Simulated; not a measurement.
# YIr2Si2 (I4/mmm): the volume at zero pressure, part 3 of 3

Aim: the volume at which the pressure of YIr2Si2 (I4/mmm) vanishes.

DFT r²SCAN, scalar-relativistic, plane waves, PAW.

## 4. A new volume, run 3

The COD entry's cell or inner coordinates are ideal or old and differ from later refinements, so a difference from it is no clean test against experiment.

File input.yaml:

```yaml
crystal:
  lattice:
    - [-2.0289066858, 2.0289066858, 4.9632370344]
    - [2.0289066858, -2.0289066858, 4.9632370344]
    - [2.0289066858, 2.0289066858, -4.9632370344]
  atoms:
    - { symbol: "Y", position: [0.0, 0.0, 0.0] }
    - { symbol: Si, position: [0.3770199087, 0.3770199087, 0.0] }
    - { symbol: Si, position: [0.6229800913, 0.6229800913, 0.0] }
    - { symbol: Ir, position: [0.75, 0.25, 0.5], spin: 0.05 }
    - { symbol: Ir, position: [0.25, 0.75, 0.5], spin: 0.05 }
basis:
  ecutwfc: 500
  ecutrho_ratio: 4
kpoints:
  mp_grid: { grid: [14, 14, 14] }
hamiltonian:
  xc: r2scan
scf:
  occupations: { method: gaussian, width: 0.05 }
output:
  forces: true
  stress: true
  eigenvalues: true
  populations: true
magnetization:
  spin_polarized: true
relax:
  f_tol: 0.01
  max_steps: 40
  cell: { stress_tol: 0.1, fix: [volume] }
```

Launch:

```
dft run input.yaml --threads 4 --pin off --max-ram 10240MiB --backend cpu --events-out ev --progress --plain --runs-dir out
```

Output (excerpt; [...] marks lines left out):

```text
Warning: RAYON_NUM_THREADS=4 ignored (pool sized by the plan → 4); use --threads N
[...]
Pseudopotentials: kind: paw
Pseudopotential: Y, paw, valence charge 11, recommended cutoff 500 eV (meta_gga), Y.paw
Pseudopotential: Si, paw, valence charge 4, recommended cutoff 500 eV (meta_gga), Si.paw
Pseudopotential: Ir, paw, valence charge 17, recommended cutoff 500 eV (meta_gga), Ir.paw
Functional definition: r2SCAN
[...]
Crystal: 5 atoms, lattice volume = 81.724 Å³
[...]
WARN: the starting moments were not kept: the SCF closed with an absolute magnetisation of 7.9e-6 μB, where they sum to 0.1 μB in size (2 sites). That is at most 0.1 of that sum. Measured as dr2_m measures the in/out step, that magnetisation stands 5.0e-12 eV from none, at or under the [...]
  atoms:
    - { symbol: Y, position: [-3.8774268543360353e-20, -3.877426854336034e-20, 2.3712590198047727e-35] }
    - { symbol: Si, position: [0.3777517780539495, 0.3777517780539495, 1.2992642201276882e-35] }
    - { symbol: Si, position: [0.6222482219460507, 0.6222482219460507, 2.1937223515861776e-35] }
    - { symbol: Ir, position: [0.75, 0.25000000000000006, 0.5] }
    - { symbol: Ir, position: [0.25000000000000006, 0.75, 0.5] }
--- Löwdin populations: 5 sites ---
  site symbol       q [e]    m [muB]
     0      Y     10.6166     0.0000
     1     Si      4.2009     0.0000
     2     Si      4.2009     0.0000
     3     Ir     16.7087     0.0000
     4     Ir     16.7087     0.0000
  spilling = 0.010646 (of n_electrons = 53.000000)
```

Wall time 4.8 min (4 threads of Arm Neoverse V1, shared host); peak memory 1.8 GiB.

Step by step:

| step | energy from step 1 (meV/atom) | largest force component (eV/Å) | pressure (GPa) | volume (Å³/atom) |
| --- | --- | --- | --- | --- |
| 1 | 0.0 | 0.176 | 0.88 | 16.345 |
| 2 | -0.2 | 0.030 | 0.64 | 16.345 |
| 3 | -0.3 | 0.003 | 0.55 | 16.345 |
| 4 | -0.3 | 0.000 | 0.57 | 16.345 |
| 5 | -0.3 | 0.000 | 0.57 | 16.345 |

Step 1 is the start. Step 5 repeats the geometry before it on a plane-wave basis chosen anew for the final cell, which leaves the energy as it was. The run keeps the 16 symmetry operations that it found, so it can't reach a distortion that breaks them.

Result: volume 16.345 Å³/atom, pressure 0.57 GPa, a metal on this mesh, no moment left.

## 5. A new volume, run 4

File input.yaml:

```yaml
crystal:
  lattice:
    - [-2.0320702753, 2.0320702753, 4.9627656546]
    - [2.0320702753, -2.0320702753, 4.9627656546]
    - [2.0320702753, 2.0320702753, -4.9627656546]
  atoms:
    - { symbol: "Y", position: [0.0, 0.0, 0.0] }
    - { symbol: Si, position: [0.3777517781, 0.3777517781, 0.0] }
    - { symbol: Si, position: [0.6222482219, 0.6222482219, 0.0] }
    - { symbol: Ir, position: [0.75, 0.25, 0.5], spin: 0.05 }
    - { symbol: Ir, position: [0.25, 0.75, 0.5], spin: 0.05 }
basis:
  ecutwfc: 500
  ecutrho_ratio: 4
kpoints:
  mp_grid: { grid: [14, 14, 14] }
hamiltonian:
  xc: r2scan
scf:
  occupations: { method: gaussian, width: 0.05 }
output:
  forces: true
  stress: true
  eigenvalues: true
  populations: true
magnetization:
  spin_polarized: true
relax:
  f_tol: 0.01
  max_steps: 40
  cell: { stress_tol: 0.1, fix: [volume] }
```

Launch:

```
dft run input.yaml --threads 4 --pin off --max-ram 10240MiB --backend cpu --events-out ev --progress --plain --runs-dir out
```

Output (excerpt; [...] marks lines left out):

```text
Warning: RAYON_NUM_THREADS=4 ignored (pool sized by the plan → 4); use --threads N
[...]
[... 5 set-up lines as earlier in the session ...]
[...]
Crystal: 5 atoms, lattice volume = 81.971 Å³
[...]
WARN: the starting moments were not kept: the SCF closed with an absolute magnetisation of 1.6e-5 μB, where they sum to 0.1 μB in size (2 sites). That is at most 0.1 of that sum. Measured as dr2_m measures the in/out step, that magnetisation stands 2.2e-11 eV from none, at or under the [...]
    - { symbol: Si, position: [0.3776475698084674, 0.3776475698084674, 1.1379260373024392e-35] }
    - { symbol: Si, position: [0.6223524301915325, 0.6223524301915325, 1.5180090906936093e-35] }
    - { symbol: Ir, position: [0.7499999999999999, 0.25, 0.49999999999999994] }
    - { symbol: Ir, position: [0.25, 0.7499999999999999, 0.49999999999999994] }
--- Löwdin populations: 5 sites ---
  site symbol       q [e]    m [muB]
     0      Y     10.6128     0.0000
     1     Si      4.2024     0.0000
     2     Si      4.2024     0.0000
     3     Ir     16.7089    -0.0000
     4     Ir     16.7089    -0.0000
  spilling = 0.010651 (of n_electrons = 53.000000)
```

Wall time 3.1 min (4 threads of Arm Neoverse V1, shared host); peak memory 1.7 GiB.

How the relaxation went:

| step | energy from step 1 (meV/atom) | largest force component (eV/Å) | pressure (GPa) | volume (Å³/atom) |
| --- | --- | --- | --- | --- |
| 1 | 0.0 | 0.030 | -0.05 | 16.394 |
| 2 | 0.0 | 0.005 | -0.01 | 16.394 |
| 3 | 0.0 | 0.005 | -0.01 | 16.394 |

Step 1 is the start. Step 3 repeats the geometry before it on a plane-wave basis chosen anew for the final cell, which leaves the energy as it was. The run keeps the 16 symmetry operations that it found, so it can't reach a distortion that breaks them.

Result: volume 16.394 Å³/atom, pressure -0.01 GPa, a metal on this mesh, no moment left.

## 6. The runs together

| run | functional | volume (Å³/atom) | pressure (GPa) | energy from the first of its functional (meV/atom) | k mesh |
| --- | --- | --- | --- | --- | --- |
| 1 | PBE | 16.632 | -0.18 | 0.0 | 8×8×8 |
| 2 | r2SCAN | 16.632 | -2.59 | 0.0 | 14×14×14 |
| 3 | r2SCAN | 16.345 | 0.57 | -1.9 | 14×14×14 |
| 4 | r2SCAN | 16.394 | -0.01 | -1.9 | 14×14×14 |

The functional changes along the chain: a cheaper one finds the volume first.

## 7. Summary of results

This closing draws on all 3 parts. Changes of volume or cell count from the first structure of part 1.

| quantity | value |
| --- | --- |
| volume | 16.394 Å³/atom |
| pressure | -0.01 GPa |
| conventional cell | a = 4.064 Å, b = 4.064 Å, c = 9.925 Å, α = 90.00°, β = 90.00°, γ = 90.00° |
| gap on the mesh | none (metal) |

**Reading.** The volume went from 16.25 to 16.39 Å³/atom (+0.9 %), where 0.01 GPa is left. Against the measured lattice constant a of YIr2Si2, 4.0483 Å (300 K; powder; “Superconductivity in the YIr2Si2 and LaIr2Si2 Polymorphs”, 2012, arxiv:1205.6667), the calculated 4.064 Å is off by +0.4 %. The calculation has no thermal expansion or zero-point motion. Spin–orbit coupling is left out, though the cell holds Ir; in elements this heavy it can shift levels and gaps by tenths of an eV. A run loses the moments it was seeded with; other starts can end magnetic.
